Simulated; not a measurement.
# SiH₂Br (doublet): PBE0, B3LYP, CAM-B3LYP over a scan of the distance Br1–H2 along a hydrogen transfer, cc-pVDZ

Aim: run SiH₂Br (doublet) with these functionals over a scan of the distance Br1–H2 along a hydrogen transfer, and hold them against the top wave-function level at the same points.

Program: an electronic-structure code, Gaussian basis. Level of theory: cc-pVDZ, all electrons in the functionals. These are calculated values, not measurements.

To be run: PBE0, B3LYP, CAM-B3LYP, at 1.321 Å; 1.421 Å; 1.536 Å; 1.652 Å; 1.767 Å; 1.883 Å; 1.999 Å; 2.114 Å; 2.230 Å.

10 further runs of the same task are left out: 8 that didn't finish, 2 set aside as unsound or not needed.

## Step 1: The geometry

The geometry derives from fragments relaxed apart (PBE0/def2-TZVP) and kept rigid, so it is no stationary point. A hydrogen atom is moved between rigid fragments. No spin-orbit coupling is included. The filled d shell of Br may be among the frozen orbitals whatever the setting's name suggests; the logs give the count.

4 atoms, charge 0, spin multiplicity 2.

Atoms are counted from 1 here; the program's logs count them from 0.

Bond lengths: Br1–H2 1.421 Å, Si3–H4 1.532 Å.

No dispersion term is added. B3LYP takes the VWN-RPA correlation.

The geometry shown and the zero of energy belong to the point 1.421 Å. The yardstick, UCCSDT(Q), and other wave-function levels (R restricted, U unrestricted, valence and pair active spaces) come from earlier runs.

## Step 2: PBE0, 1.321 Å

Input file in.yaml:

```yaml
crystal:
  periodic: [false, false, false]
  atoms:
    - {symbol: Br, position_ang: [-2.264359, 0.369878, 0.000000]}
    - {symbol: H, position_ang: [-0.943359, 0.369878, 0.000000]}
    - {symbol: Si, position_ang: [1.405641, 0.369878, 0.000000]}
    - {symbol: H, position_ang: [1.802076, -1.109635, 0.000000]}
basis:
  gaussian: {orbitals: cc-pVDZ}
magnetization: {spin_polarized: true, initial_magnetization: 1}
hamiltonian: {xc: {name: PBE0}}
output: {forces: true, orbitals: {seedname: orbitals}}
```

The run is started by

```console
$ dft run in.yaml --threads 1 --pin off --events-out ev --progress --plain --max-ram 2393MiB
```

Standard output (excerpt; [...] marks lines left out):

```text
Functional definition: PBE0
  name "PBE0"
  cite "Adamo & Barone, J. Chem. Phys. 110, 6158 (1999) doi:10.1063/1.478522"
  cite "Perdew, Burke & Ernzerhof, Phys. Rev. Lett. 77, 3865 (1996) doi:10.1103/PhysRevLett.77.3865"
  parent pbe
[...]
588 factors; integrals over basis functions are off by at most 1.3e-3 eV
[...]
mean field -77941.08713475 eV, -2864.2821218357 hartree, gradient 6.3e-6 eV, S^2 0.755948; 2 other end points of the search recorded, 0 dependent functions left out
[...]
reference -77941.08715692 eV, -2864.2821226505 hartree; 26, 25 occupied and 29, 30 virtual orbitals, 588 factors
Total energy: -77941.08715692 eV, -2864.2821226505 hartree
Atom 0 at    -2.264359     0.369878     0.000000 Å, force    -4.497006    -0.015921     0.000000 eV/Å
Atom 1 at    -0.943359     0.369878     0.000000 Å, force     4.204408     0.029228     0.000000 eV/Å
Atom 2 at     1.405641     0.369878     0.000000 Å, force     0.241365     0.152103    -0.000000 eV/Å
Atom 3 at     1.802076    -1.109635     0.000000 Å, force     0.051232    -0.165410     0.000000 eV/Å
Dipole moment:     0.400932    -0.050895    -0.000000 e Å
```

Run time: 5.5 s. Hardware: 1 thread of Arm Neoverse V1, shared host.

From the report: ⟨S²⟩ of the determinant 0.756 (pure doublet: 0.75).

## Step 3: PBE0, 1.421 Å

Input file in.yaml:

```yaml
crystal:
  periodic: [false, false, false]
  atoms:
    - {symbol: Br, position_ang: [-2.289259, 0.369878, 0.000000]}
    - {symbol: H, position_ang: [-0.868659, 0.369878, 0.000000]}
    - {symbol: Si, position_ang: [1.380741, 0.369878, 0.000000]}
    - {symbol: H, position_ang: [1.777176, -1.109635, 0.000000]}
basis:
  gaussian: {orbitals: cc-pVDZ}
magnetization: {spin_polarized: true, initial_magnetization: 1}
hamiltonian: {xc: {name: PBE0}}
output: {forces: true, orbitals: {seedname: orbitals}}
```

Launched as before.

Standard output:

```text
Functional definition: PBE0
  name "PBE0"
  cite "Adamo & Barone, J. Chem. Phys. 110, 6158 (1999) doi:10.1063/1.478522"
  cite "Perdew, Burke & Ernzerhof, Phys. Rev. Lett. 77, 3865 (1996) doi:10.1103/PhysRevLett.77.3865"
  parent pbe
  parameter a = 0.25
  parameter kappa = 0.804
  parameter beta = 0.06672455060314922
  exchange = (1 - a)*pbe_x(kappa = kappa, mu = beta*pi^2/3) + a*exact_x
  correlation = pbe_c(beta = beta)
590 factors; integrals over basis functions are off by at most 1.3e-3 eV
mean field evaluation 1: about -77940.8867 eV, gradient 6.8e0 eV
mean field evaluation 2: about -77941.1394 eV, gradient 5.2e0 eV
mean field evaluation 4: about -77941.3128 eV, gradient 6.6e-1 eV
mean field evaluation 8: about -77941.3398 eV, gradient 1.7e-2 eV
mean field evaluation 16: about -77941.3398 eV, gradient 5.4e-5 eV
mean field evaluation 32: about -77941.3147 eV, gradient 4.2e-1 eV
mean field -77941.33981314 eV, -2864.2914075953 hartree, gradient 9.6e-6 eV, S^2 0.756191; 2 other end points of the search recorded, 0 dependent functions left out
the calculation of the forces begins
reference -77941.33983527 eV, -2864.2914084086 hartree; 26, 25 occupied and 29, 30 virtual orbitals, 590 factors
Total energy: -77941.33983527 eV, -2864.2914084086 hartree
Atom 0 at    -2.289259     0.369878     0.000000 Å, force    -1.355393    -0.018840    -0.000000 eV/Å
Atom 1 at    -0.868659     0.369878     0.000000 Å, force     1.171113     0.025510     0.000000 eV/Å
Atom 2 at     1.380741     0.369878     0.000000 Å, force     0.150996     0.147215    -0.000000 eV/Å
Atom 3 at     1.777176    -1.109635     0.000000 Å, force     0.033284    -0.153885    -0.000000 eV/Å
Dipole moment:     0.497438    -0.052164     0.000000 e Å
```

It took 4.9 s on 1 thread of Arm Neoverse V1, shared host.

From the report: ⟨S²⟩ of the determinant 0.756 (pure doublet: 0.75).

## Step 4: PBE0, 1.536 Å

Input file in.yaml:

```yaml
crystal:
  periodic: [false, false, false]
  atoms:
    - {symbol: Br, position_ang: [-2.318109, 0.369878, 0.000000]}
    - {symbol: H, position_ang: [-0.782109, 0.369878, 0.000000]}
    - {symbol: Si, position_ang: [1.351891, 0.369878, 0.000000]}
    - {symbol: H, position_ang: [1.748326, -1.109635, 0.000000]}
basis:
  gaussian: {orbitals: cc-pVDZ}
magnetization: {spin_polarized: true, initial_magnetization: 1}
hamiltonian: {xc: {name: PBE0}}
output: {orbitals: {seedname: orbitals}}
```

Launched as before.

Standard output (excerpt; [...] marks lines left out):

```text
Functional definition: PBE0
  name "PBE0"
  cite "Adamo & Barone, J. Chem. Phys. 110, 6158 (1999) doi:10.1063/1.478522"
  cite "Perdew, Burke & Ernzerhof, Phys. Rev. Lett. 77, 3865 (1996) doi:10.1103/PhysRevLett.77.3865"
  parent pbe
[...]
588 factors; integrals over basis functions are off by at most 1.6e-3 eV
[...]
mean field -77941.36254430 eV, -2864.2922429500 hartree, gradient 7.6e-6 eV, S^2 0.757057; 2 other end points of the search recorded, 0 dependent functions left out
reference -77941.36256636 eV, -2864.2922437606 hartree; 26, 25 occupied and 29, 30 virtual orbitals, 588 factors
Total energy: -77941.36256636 eV, -2864.2922437606 hartree
```

Run time: 5.5 s. Hardware: 1 thread of Arm Neoverse V1, shared host.

From the report: ⟨S²⟩ of the determinant 0.757 (pure doublet: 0.75).

From 1.421 Å: -0.023 eV.

## Step 5: PBE0, 1.652 Å

Input file in.yaml:

```yaml
crystal:
  periodic: [false, false, false]
  atoms:
    - {symbol: Br, position_ang: [-2.347109, 0.369878, 0.000000]}
    - {symbol: H, position_ang: [-0.695109, 0.369878, 0.000000]}
    - {symbol: Si, position_ang: [1.322891, 0.369878, 0.000000]}
    - {symbol: H, position_ang: [1.719326, -1.109635, 0.000000]}
basis:
  gaussian: {orbitals: cc-pVDZ}
magnetization: {spin_polarized: true, initial_magnetization: 1}
hamiltonian: {xc: {name: PBE0}}
output: {orbitals: {seedname: orbitals}}
```

Same command.

Standard output (excerpt; [...] marks lines left out):

```text
Functional definition: PBE0
  name "PBE0"
  cite "Adamo & Barone, J. Chem. Phys. 110, 6158 (1999) doi:10.1063/1.478522"
  cite "Perdew, Burke & Ernzerhof, Phys. Rev. Lett. 77, 3865 (1996) doi:10.1103/PhysRevLett.77.3865"
  parent pbe
[...]
588 factors; integrals over basis functions are off by at most 1.8e-3 eV
[...]
mean field -77941.26671662 eV, -2864.2887213476 hartree, gradient 1.3e-5 eV, S^2 0.759001; 2 other end points of the search recorded, 0 dependent functions left out
reference -77941.26673855 eV, -2864.2887221538 hartree; 26, 25 occupied and 29, 30 virtual orbitals, 588 factors
Total energy: -77941.26673855 eV, -2864.2887221538 hartree
```

It took 4.3 s on 1 thread of Arm Neoverse V1, shared host.

From the report: ⟨S²⟩ of the determinant 0.759 (pure doublet: 0.75).

From 1.421 Å: +0.073 eV.

## Step 6: PBE0, 1.767 Å

Input file in.yaml:

```yaml
crystal:
  periodic: [false, false, false]
  atoms:
    - {symbol: Br, position_ang: [-2.375859, 0.369878, 0.000000]}
    - {symbol: H, position_ang: [-0.608859, 0.369878, 0.000000]}
    - {symbol: Si, position_ang: [1.294141, 0.369878, 0.000000]}
    - {symbol: H, position_ang: [1.690576, -1.109635, 0.000000]}
basis:
  gaussian: {orbitals: cc-pVDZ}
magnetization: {spin_polarized: true, initial_magnetization: 1}
hamiltonian: {xc: {name: PBE0}}
output: {orbitals: {seedname: orbitals}}
```

Same command.

Standard output (excerpt; [...] marks lines left out):

```text
Functional definition: PBE0
  name "PBE0"
  cite "Adamo & Barone, J. Chem. Phys. 110, 6158 (1999) doi:10.1063/1.478522"
  cite "Perdew, Burke & Ernzerhof, Phys. Rev. Lett. 77, 3865 (1996) doi:10.1103/PhysRevLett.77.3865"
  parent pbe
[...]
592 factors; integrals over basis functions are off by at most 1.7e-3 eV
[...]
mean field -77941.16188232 eV, -2864.2848687581 hartree, gradient 2.1e-5 eV, S^2 0.761646; 2 other end points of the search recorded, 0 dependent functions left out
reference -77941.16190406 eV, -2864.2848695573 hartree; 26, 25 occupied and 29, 30 virtual orbitals, 592 factors
Total energy: -77941.16190406 eV, -2864.2848695573 hartree
```

Wall time 4 s (1 thread of Arm Neoverse V1, shared host).

From the report: ⟨S²⟩ of the determinant 0.762 (pure doublet: 0.75).

From 1.421 Å: +0.178 eV.

The fields below are evaluated on a grid from the run's orbitals.

Frontier orbitals at PBE0/cc-pVDZ (alpha spin), with the share of their density that lies nearest to each atom:

| orbital | energy (eV) | lies on |
| --- | --- | --- |
| HOMO | -6.63 | Si3 42 %; Br1 30 %; H2 21 % |
| LUMO | -4.17 | Si3 78 %; H4 13 %; H2 9 % |

ELF in a plane through or near 4 of the atoms.

Ten even steps from '0' (0.00) to '9' (1.00):
```
0000000000000000000000000000
0000000000000000000000000000
0000000000000000001111000000
0000001343200000012443210000
0000015888610000035665421000
0000179999941000157888742000
0000289999951000157888753000
0000299999962112267435763100
0000179999965567664454364100
0000047999645789874465375100
0000025883123899975242575200
0000013652752889976546775200
0000035761851877634788864100
0000147992124863212677753000
0000158998668861001456531000
0000158999999751000122200000
0000047999999640000000000000
0000025899988520000000000000
0000001356654200000000000000
0000000012221000000000000000
```
The map spans 10.0 Å across and 6.6 Å up, centred on the molecule. Atoms in the plane (x, y in Å): Br1 (2.4, 0.2), H2 (0.7, -0.2), Si3 (-1.2, -0.7), H4 (-1.9, 0.6).

log10 of the density (e/Å³) in the same plane.

Values, 10 rows by 14 columns:
```
-4.0 -4.0 -4.0 -4.0 -4.0 -4.0 -4.0 -4.0 -4.0 -4.0 -3.7 -3.9 -4.0 -4.0
-4.0 -4.0 -3.8 -3.1 -2.8 -2.9 -3.2 -3.5 -3.1 -2.4 -2.2 -2.4 -3.1 -4.0
-4.0 -4.0 -3.1 -2.3 -1.8 -2.0 -2.4 -2.7 -2.2 -1.5 -1.2 -1.5 -2.2 -3.2
-4.0 -3.6 -2.5 -1.4 -0.6 -0.9 -1.6 -1.8 -1.4 -0.5 -0.1 -0.5 -1.5 -2.5
-4.0 -3.3 -2.3 -1.0  0.1 -0.2 -0.8 -0.9 -0.6  0.0  1.9  0.2 -1.0 -2.2
-4.0 -3.3 -2.2 -1.2 -0.3  0.2 -0.3 -0.3  0.0  0.0  1.4  0.1 -1.0 -2.2
-4.0 -3.3 -2.3 -1.3 -0.5  1.3  0.0 -0.6 -0.8 -0.7 -0.4 -0.7 -1.5 -2.6
-3.9 -3.4 -2.4 -1.5 -0.7 -0.3 -0.5 -1.1 -1.6 -1.6 -1.3 -1.5 -2.1 -3.2
-3.9 -3.7 -2.7 -2.0 -1.4 -1.1 -1.3 -1.8 -2.4 -2.7 -2.5 -2.7 -3.2 -3.8
-4.0 -4.0 -3.4 -2.7 -2.2 -2.1 -2.2 -2.6 -3.1 -3.5 -3.2 -3.0 -3.1 -3.6
```
The map spans 10.0 Å across and 6.6 Å up, centred on the molecule. Atoms in the plane (x, y in Å): Br1 (2.4, 0.2), H2 (0.7, -0.2), Si3 (-1.2, -0.7), H4 (-1.9, 0.6).

On the surface of density 0.002 e/bohr³ the electrostatic potential runs from -1.09 V near Br1 to 3.42 V near Si3.

The spin density lies nearest to Si3 45 %; Br1 28 %; H2 20 %; H4 7 %.

## Step 7: PBE0, 1.883 Å

Input file in.yaml:

```yaml
crystal:
  periodic: [false, false, false]
  atoms:
    - {symbol: Br, position_ang: [-2.404859, 0.369878, 0.000000]}
    - {symbol: H, position_ang: [-0.521859, 0.369878, 0.000000]}
    - {symbol: Si, position_ang: [1.265141, 0.369878, 0.000000]}
    - {symbol: H, position_ang: [1.661576, -1.109635, 0.000000]}
basis:
  gaussian: {orbitals: cc-pVDZ}
magnetization: {spin_polarized: true, initial_magnetization: 1}
hamiltonian: {xc: {name: PBE0}}
output: {forces: true, orbitals: {seedname: orbitals}}
```

The command is unchanged.

Standard output:

```text
Functional definition: PBE0
  name "PBE0"
  cite "Adamo & Barone, J. Chem. Phys. 110, 6158 (1999) doi:10.1063/1.478522"
  cite "Perdew, Burke & Ernzerhof, Phys. Rev. Lett. 77, 3865 (1996) doi:10.1103/PhysRevLett.77.3865"
  parent pbe
  parameter a = 0.25
  parameter kappa = 0.804
  parameter beta = 0.06672455060314922
  exchange = (1 - a)*pbe_x(kappa = kappa, mu = beta*pi^2/3) + a*exact_x
  correlation = pbe_c(beta = beta)
592 factors; integrals over basis functions are off by at most 1.7e-3 eV
mean field evaluation 1: about -77939.8293 eV, gradient 1.1e1 eV
mean field evaluation 2: about -77905.7630 eV, gradient 5.2e1 eV
mean field evaluation 4: about -77941.0549 eV, gradient 9.4e-1 eV
mean field evaluation 8: about -77941.0933 eV, gradient 3.0e-1 eV
mean field evaluation 16: about -77941.0946 eV, gradient 6.5e-4 eV
mean field evaluation 32: about -77939.9683 eV, gradient 5.3e0 eV
mean field -77941.09464689 eV, -2864.2823979016 hartree, gradient 1.4e-5 eV, S^2 0.763002; 4 other end points of the search recorded, 0 dependent functions left out
the calculation of the forces begins
reference -77941.09466839 eV, -2864.2823986918 hartree; 26, 25 occupied and 29, 30 virtual orbitals, 592 factors
Total energy: -77941.09466839 eV, -2864.2823986918 hartree
Atom 0 at    -2.404859     0.369878     0.000000 Å, force     1.142531    -0.045120    -0.000000 eV/Å
Atom 1 at    -0.521859     0.369878     0.000000 Å, force    -0.398920    -0.101401    -0.000000 eV/Å
Atom 2 at     1.265141     0.369878     0.000000 Å, force    -0.541560     0.267249     0.000000 eV/Å
Atom 3 at     1.661576    -1.109635     0.000000 Å, force    -0.202050    -0.120728     0.000000 eV/Å
Dipole moment:     0.924689    -0.068602     0.000000 e Å
```

It took 5.5 s on 1 thread of Arm Neoverse V1, shared host.

From the report: ⟨S²⟩ of the determinant 0.763 (pure doublet: 0.75).

From 1.421 Å: +0.245 eV.

## Step 8: PBE0, 1.999 Å

Input file in.yaml:

```yaml
crystal:
  periodic: [false, false, false]
  atoms:
    - {symbol: Br, position_ang: [-2.433859, 0.369878, 0.000000]}
    - {symbol: H, position_ang: [-0.434859, 0.369878, 0.000000]}
    - {symbol: Si, position_ang: [1.236141, 0.369878, 0.000000]}
    - {symbol: H, position_ang: [1.632576, -1.109635, 0.000000]}
basis:
  gaussian: {orbitals: cc-pVDZ}
magnetization: {spin_polarized: true, initial_magnetization: 1}
hamiltonian: {xc: {name: PBE0}}
output: {forces: true, orbitals: {seedname: orbitals}}
```

The command is unchanged.

Standard output:

```text
Functional definition: PBE0
  name "PBE0"
  cite "Adamo & Barone, J. Chem. Phys. 110, 6158 (1999) doi:10.1063/1.478522"
  cite "Perdew, Burke & Ernzerhof, Phys. Rev. Lett. 77, 3865 (1996) doi:10.1103/PhysRevLett.77.3865"
  parent pbe
  parameter a = 0.25
  parameter kappa = 0.804
  parameter beta = 0.06672455060314922
  exchange = (1 - a)*pbe_x(kappa = kappa, mu = beta*pi^2/3) + a*exact_x
  correlation = pbe_c(beta = beta)
589 factors; integrals over basis functions are off by at most 1.4e-3 eV
mean field evaluation 1: about -77939.3826 eV, gradient 1.2e1 eV
mean field evaluation 2: about -77898.4445 eV, gradient 5.4e1 eV
mean field evaluation 4: about -77941.0005 eV, gradient 1.2e0 eV
mean field evaluation 8: about -77941.0562 eV, gradient 2.5e-1 eV
mean field evaluation 16: about -77941.0569 eV, gradient 9.0e-4 eV
mean field evaluation 32: about -77940.2536 eV, gradient 4.8e0 eV
mean field -77941.05689793 eV, -2864.2810106531 hartree, gradient 9.6e-6 eV, S^2 0.761591; 5 other end points of the search recorded, 0 dependent functions left out
the calculation of the forces begins
reference -77941.05691921 eV, -2864.2810114352 hartree; 26, 25 occupied and 29, 30 virtual orbitals, 589 factors
Total energy: -77941.05691921 eV, -2864.2810114352 hartree
Atom 0 at    -2.433859     0.369878     0.000000 Å, force     0.836270    -0.052348    -0.000000 eV/Å
Atom 1 at    -0.434859     0.369878     0.000000 Å, force    -0.340740    -0.154226    -0.000000 eV/Å
Atom 2 at     1.236141     0.369878     0.000000 Å, force    -0.222355     0.321761     0.000000 eV/Å
Atom 3 at     1.632576    -1.109635     0.000000 Å, force    -0.273175    -0.115188    -0.000000 eV/Å
Dipole moment:     0.899456    -0.073445     0.000000 e Å
```

Run time: 5.5 s. Hardware: 1 thread of Arm Neoverse V1, shared host.

From the report: ⟨S²⟩ of the determinant 0.762 (pure doublet: 0.75).

From 1.421 Å: +0.283 eV.

The fields below are evaluated on a grid from the run's orbitals.

Frontier orbitals at PBE0/cc-pVDZ (alpha spin), with the share of their density that lies nearest to each atom:

| orbital | energy (eV) | lies on |
| --- | --- | --- |
| HOMO-1 | -7.52 | Br1 96 % |
| HOMO | -7.08 | Si3 40 %; Br1 39 %; H2 15 % |
| LUMO | -4.18 | Si3 77 %; H4 13 %; H2 9 % |

ELF in a plane through or near 4 of the atoms.

Ten even steps from ' ' (0.00) to '@' (1.00):
```
                                                        
                                                        
                                    ....::..            
              --====::..          ..--====--::..        
          ..==%%@@%%**--          ::++****++==::..      
          ++@@@@@@@@@@**..      ..==##%%%%%%##==::      
        ..##@@@@@@@@@@##..      ::++%%%%##%%##++--      
        ..##@@@@@@@@@@%%::..::..::++##==--++##**--..    
          ++@@@@@@@@@@##==**%%##--++====++==--**==..    
          ::**@@@@@@**==++%%@@@@**++--++**++--**++..    
          ..--##%%==..::==%%@@@@##++++::==::++##++::    
          ..::++**..**##::##@@@@##==**++==**####++::    
          ::==####::%%**..##%%%%++::++%%%%%%%%**==..    
          --**%%@@++::--==####**::..--**######++--      
          ==##@@@@@@****%%%%==::    ..==++**++--..      
          ==##@@@@@@@@@@@@%%--        ..::::..          
          --**@@@@@@@@@@@@##::                          
          ..==%%@@@@@@@@%%**::                          
              --++######++--                            
                ..------....                            
```
The map spans 10.1 Å across and 6.5 Å up, centred on the molecule. Atoms in the plane (x, y in Å): Br1 (2.4, 0.3), H2 (0.5, -0.2), Si3 (-1.1, -0.7), H4 (-1.9, 0.7).

On the surface of density 0.002 e/bohr³ the electrostatic potential runs from -1.11 V near Br1 to 3.59 V near Si3.

The spin density lies nearest to Br1 49 %; Si3 33 %; H2 14 %.

## Step 9: PBE0, 2.114 Å

Input file in.yaml:

```yaml
crystal:
  periodic: [false, false, false]
  atoms:
    - {symbol: Br, position_ang: [-2.462609, 0.369878, 0.000000]}
    - {symbol: H, position_ang: [-0.348609, 0.369878, 0.000000]}
    - {symbol: Si, position_ang: [1.207391, 0.369878, 0.000000]}
    - {symbol: H, position_ang: [1.603826, -1.109635, 0.000000]}
basis:
  gaussian: {orbitals: cc-pVDZ}
magnetization: {spin_polarized: true, initial_magnetization: 1}
hamiltonian: {xc: {name: PBE0}}
output: {orbitals: {seedname: orbitals}}
```

Same command.

Standard output (excerpt; [...] marks lines left out):

```text
Functional definition: PBE0
  name "PBE0"
  cite "Adamo & Barone, J. Chem. Phys. 110, 6158 (1999) doi:10.1063/1.478522"
  cite "Perdew, Burke & Ernzerhof, Phys. Rev. Lett. 77, 3865 (1996) doi:10.1103/PhysRevLett.77.3865"
  parent pbe
[...]
586 factors; integrals over basis functions are off by at most 1.5e-3 eV
[...]
mean field -77940.98945524 eV, -2864.2785321800 hartree, gradient 8.4e-6 eV, S^2 0.758785; 4 other end points of the search recorded, 0 dependent functions left out
reference -77940.98947638 eV, -2864.2785329570 hartree; 26, 25 occupied and 29, 30 virtual orbitals, 586 factors
Total energy: -77940.98947638 eV, -2864.2785329570 hartree
```

It took 6.5 s on 1 thread of Arm Neoverse V1, shared host.

From the report: ⟨S²⟩ of the determinant 0.759 (pure doublet: 0.75).

From 1.421 Å: +0.350 eV.

(Continued in part 2 of 3.)
